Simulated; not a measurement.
**AlGaO (singlet): correlated methods under varied settings**

Aim: run AlGaO (singlet) at one geometry under a spread of methods and options, and see what each costs and gives.

Computed with an electronic-structure code, Gaussian basis. Level: the settings change from run to run.

35 further runs of the same task are left out: 12 for a known fault of the program, 13 that didn't finish, 10 set aside as unsound or not needed.

### Step 1. The geometry

The geometry is a PBE0/def2-TZVP stationary point (not a proven minimum) of the parent state, kept for this charge and spin. No spin-orbit coupling is included. The filled d shell of Ga may be among the frozen orbitals whatever the setting's name suggests; the logs give the count.

3 atoms, charge 0, spin multiplicity 1.

Atoms are counted from 1 here; the program's logs count them from 0.

Bond lengths: Al1–O2 1.696 Å, O2–Ga3 1.801 Å. Angles: Al1–O2–Ga3 180.0°.

### Step 2. HF/def2-SVPD

File in.yaml:

```yaml
crystal:
  periodic: [false, false, false]
  atoms:
    - {symbol: Al, position_ang: [0.000000, 0.000000, 1.730700]}
    - {symbol: O, position_ang: [0.000000, 0.000000, 0.035000]}
    - {symbol: Ga, position_ang: [0.000000, 0.000000, -1.765700]}
basis:
  gaussian: {orbitals: def2-SVPD}
magnetization: {spin_polarized: false}
hamiltonian: {xc: hf}
scf: {lower_state_search: off}
output: {orbitals: {seedname: orbitals}}
```

The run is started by

```
> dft run in.yaml --threads 1 --pin off --events-out ev --progress --plain --max-ram 2393MiB
```

The log of the run:

```text
Functional definition: HF
  name "HF"
  cite "Fock, Z. Phys. 61, 126 (1930) doi:10.1007/BF01340294"
  parent pbe
  exchange = exact_x
  correlation = 0
these checks for a lower state are left out or cut short: stability, starts, cluster_reference, orbital_swaps, neighbouring_geometries, increment
794 factors; integrals over basis functions are off by at most 6.6e-4 eV
mean field evaluation 1: about -60941.2703 eV, gradient 5.0e1 eV
mean field evaluation 2: about -60941.3185 eV, gradient 5.0e1 eV
mean field evaluation 4: about -60946.3845 eV, gradient 2.7e0 eV
mean field evaluation 8: about -60946.4440 eV, gradient 3.3e-1 eV
mean field evaluation 16: about -60946.4444 eV, gradient 3.4e-6 eV
mean field -60946.44435085 eV, -2239.7405189098 hartree, gradient 3.4e-6 eV, S^2 0.000000; 0 other end points of the search recorded, 0 dependent functions left out
reference -60946.44435085 eV, -2239.7405189098 hartree; 26, 26 occupied and 59, 59 virtual orbitals, 794 factors
Total energy: -60946.44435085 eV, -2239.7405189098 hartree
Checks for a lower state left out: stability, starts, cluster_reference, orbital_swaps, neighbouring_geometries, increment
```

It took 0.84 s on 1 thread of Arm Neoverse V2, shared host.

### Step 3. CISD/cc-pVTZ

File in.yaml:

```yaml
crystal:
  periodic: [false, false, false]
  atoms:
    - {symbol: Al, position_ang: [0.000000, 0.000000, 1.730700]}
    - {symbol: O, position_ang: [0.000000, 0.000000, 0.035000]}
    - {symbol: Ga, position_ang: [0.000000, 0.000000, -1.765700]}
basis:
  gaussian: {orbitals: cc-pVTZ, fitting: {mean_field: def2-universal-jkfit}}
correlation: {active_space: {ras: {orbitals: [6, 0, 81], electrons: 12, max_holes: 2, max_particles: 2}, fixed_orbitals: true}}
```

Launched as before.

The log of the run:

```text
Functional definition: HF
  name "HF"
  cite "Fock, Z. Phys. 61, 126 (1930) doi:10.1007/BF01340294"
  parent pbe
  exchange = exact_x
  correlation = 0
471 factors; integrals over basis functions are off by at most 6.7e-1 eV
mean field evaluation 1: about -60953.6793 eV, gradient 5.1e1 eV
mean field evaluation 2: about -60953.7334 eV, gradient 5.3e1 eV
mean field evaluation 4: about -60958.9145 eV, gradient 6.1e-1 eV
mean field evaluation 8: about -60958.9166 eV, gradient 1.1e-6 eV
mean field -60958.91662074 eV, -2240.1988663746 hartree, gradient 1.1e-6 eV, S^2 0.000000; 0 other end points of the search recorded, 0 dependent functions left out
reference -60958.91662074 eV, -2240.1988663746 hartree; 26, 26 occupied and 81, 81 virtual orbitals, 471 factors
state -60966.22604133 eV, -2240.4674826265 hartree
Total energy: -60966.22604133 eV, -2240.4674826265 hartree
```

Wall time 6 s (1 thread of Arm Neoverse V2, shared host); peak memory 0.32 GiB.

From the report: 89,059 determinants.

### Step 4. BCCD(T) on UHF/cc-pVDZ

File in.yaml:

```yaml
crystal:
  periodic: [false, false, false]
  atoms:
    - {symbol: Al, position_ang: [0.000000, 0.000000, 1.730700]}
    - {symbol: O, position_ang: [0.000000, 0.000000, 0.035000]}
    - {symbol: Ga, position_ang: [0.000000, 0.000000, -1.765700]}
basis:
  gaussian: {orbitals: cc-pVDZ}
magnetization: {spin_polarized: true, initial_magnetization: 0}
correlation: {method: bccd_t, electrons: outside_noble_gas}
scf: {lower_state_search: off}
```

Launched as before.

The log of the run, shortened:

```text
Functional definition: HF
  name "HF"
  cite "Fock, Z. Phys. 61, 126 (1930) doi:10.1007/BF01340294"
  parent pbe
[...]
633 factors; integrals over basis functions are off by at most 5.7e-4 eV
[...]
mean field -60955.99398661 eV, -2240.0914615514 hartree, gradient 8.4e-7 eV, S^2 0.000000; 0 other end points of the search recorded, 0 dependent functions left out
20 core orbitals not correlated, not the lowest: weight in the atoms' cores, before any rotation towards them, 0.692 or more for the frozen orbitals, at most 0.304 for the correlated occupied ones
reference -60955.99398661 eV, -2240.0914615514 hartree; 6, 6 occupied and 33, 33 virtual orbitals, 633 factors
second order -7.52096272 eV of doubles, -0.00000000 eV of singles
cycle   1  -7.56422781 eV  change   -4.3e-2 eV  update   1.2e-1
[...]
cycle  10  -8.02585300 eV  change    1.7e-6 eV  update   7.2e-6
perturbative correction -0.29372089 eV, -0.0107940435 hartree
Total energy: -60964.31356050 eV, -2240.3972002525 hartree
Checks for a lower state left out: stability, starts, cluster_reference, orbital_swaps, neighbouring_geometries, increment
```

Wall time 1.6 s (1 thread of Arm Neoverse V2, shared host).

From the report: ⟨S²⟩ of the determinant 0.000 (pure singlet: 0.00); correlation -8.3196 eV; largest double amplitude 0.07.

### Step 5. CCSD(T) on RHF/def2-mTZVP

File in.yaml:

```yaml
crystal:
  periodic: [false, false, false]
  atoms:
    - {symbol: Al, position_ang: [0.000000, 0.000000, 1.730700]}
    - {symbol: O, position_ang: [0.000000, 0.000000, 0.035000]}
    - {symbol: Ga, position_ang: [0.000000, 0.000000, -1.765700]}
basis:
  gaussian: {orbitals: def2-mTZVP}
magnetization: {spin_polarized: false}
correlation: {method: ccsd_t, electrons: valence}
```

Launched as before.

The log of the run, shortened:

```text
Functional definition: HF
  name "HF"
  cite "Fock, Z. Phys. 61, 126 (1930) doi:10.1007/BF01340294"
  parent pbe
[...]
731 factors; integrals over basis functions are off by at most 6.7e-4 eV
[...]
mean field -60957.70424089 eV, -2240.1543122368 hartree, gradient 9.1e-7 eV, S^2 0.000000; 0 other end points of the search recorded, 0 dependent functions left out
15 core orbitals not correlated: weight in the atoms' cores, before any rotation towards them, 1.000 or more for the frozen orbitals, at most 0.000 for the correlated occupied ones
reference -60957.70424089 eV, -2240.1543122368 hartree; 11, 11 occupied and 56, 56 virtual orbitals, 731 factors
second order -11.53349881 eV of doubles, -0.00000000 eV of singles
cycle   1  -11.08380049 eV  change    4.5e-1 eV  update   1.3e-1
[...]
cycle  10  -11.73282157 eV  change   -1.7e-6 eV  update   8.9e-6
perturbative correction -0.50126312 eV, -0.0184210800 hartree
Total energy: -60969.93832559 eV, -2240.6039065569 hartree
```

Run time: 2.8 s. Hardware: 1 thread of Arm Neoverse V2, shared host.

From the report: correlation -12.2341 eV; T1 0.018; largest double amplitude 0.07.

### Step 6. BCCD/cc-pVDZ

File in.yaml:

```yaml
crystal:
  periodic: [false, false, false]
  atoms:
    - {symbol: Al, position_ang: [0.000000, 0.000000, 1.730700]}
    - {symbol: O, position_ang: [0.000000, 0.000000, 0.035000]}
    - {symbol: Ga, position_ang: [0.000000, 0.000000, -1.765700]}
basis:
  gaussian: {orbitals: cc-pVDZ}
magnetization: {spin_polarized: true, initial_magnetization: 0}
hamiltonian: {xc: {name: PBE0}}
correlation: {method: bccd, electrons: outside_noble_gas}
scf: {lower_state_search: light}
output: {forces: true}
```

Same command.

The log of the run, shortened:

```text
Functional definition: PBE0
  name "PBE0"
  cite "Adamo & Barone, J. Chem. Phys. 110, 6158 (1999) doi:10.1063/1.478522"
  cite "Perdew, Burke & Ernzerhof, Phys. Rev. Lett. 77, 3865 (1996) doi:10.1103/PhysRevLett.77.3865"
  parent pbe
[...]
633 factors; integrals over basis functions are off by at most 5.7e-4 eV
[...]
mean field -61010.88201539 eV, -2242.1085594045 hartree, gradient 1.3e-6 eV, S^2 0.000000; 0 other end points of the search recorded, 0 dependent functions left out
20 core orbitals not correlated, not the lowest: weight in the atoms' cores, before any rotation towards them, 0.681 or more for the frozen orbitals, at most 0.314 for the correlated occupied ones
reference -60955.45739588 eV, -2240.0717422058 hartree; 6, 6 occupied and 33, 33 virtual orbitals, 633 factors
second order -8.00893268 eV of doubles, -0.25190962 eV of singles
cycle   1  -7.79465002 eV  change    4.6e-1 eV  update   1.4e-1
[...]
cycle  13  -8.35974907 eV  change    2.2e-7 eV  update   3.7e-7
[...]
Total energy: -60963.81714496 eV, -2240.3789573178 hartree
Atom 0 at     0.000000     0.000000     1.730700 Å, force    -0.000000    -0.000000     1.153401 eV/Å
Atom 1 at     0.000000     0.000000     0.035000 Å, force     0.000000     0.000000    -0.477967 eV/Å
Atom 2 at     0.000000     0.000000    -1.765700 Å, force     0.000000     0.000000    -0.675434 eV/Å
Dipole moment:     0.000000     0.000000    -0.175031 e Å
```

It took 11 s on 1 thread of Arm Neoverse V2, shared host.

From the report: ⟨S²⟩ of the determinant 0.000 (pure singlet: 0.00); correlation -8.3597 eV; largest double amplitude 0.07.

### Step 7. All runs side by side

Where basis and cores are those of an earlier RCCSDT(Q)/cc-pVDZ run (-60964.3524 eV), and the state is the same kind, the miss against it is given.

```tsv
level	correlated	functions	energy (eV)	from RCCSDT(Q) (meV)	time
HF/def2-SVPD		85	-60946.4444		0.84 s
CISD/cc-pVTZ	outside noble gas	107	-60966.2260		6 s
BCCD(T) on UHF/cc-pVDZ	outside noble gas	59	-60964.3136	38.8	1.6 s
CCSD(T) on RHF/def2-mTZVP	valence	82	-60969.9383		2.8 s
BCCD/cc-pVDZ (on PBE0 orbitals)	outside noble gas	59	-60963.8171	535.2	11 s
```

### Step 8. Results

| quantity | value |
| --- | --- |
| runs | 5 |
| quickest | HF/def2-SVPD, 0.84 s |
| slowest | BCCD/cc-pVDZ (on PBE0 orbitals), 11 s |

What this shows: Total energies in different bases, with other cores or another treatment of relativity can't be set against each other. BCCD/cc-pVDZ (on PBE0 orbitals) took 13 times as long as HF/def2-SVPD; the jobs differ in more than the method. Among the correlated runs with a miss given, it spans +39 to +535 meV. Cores frozen from Kohn-Sham orbitals shift the total energy.
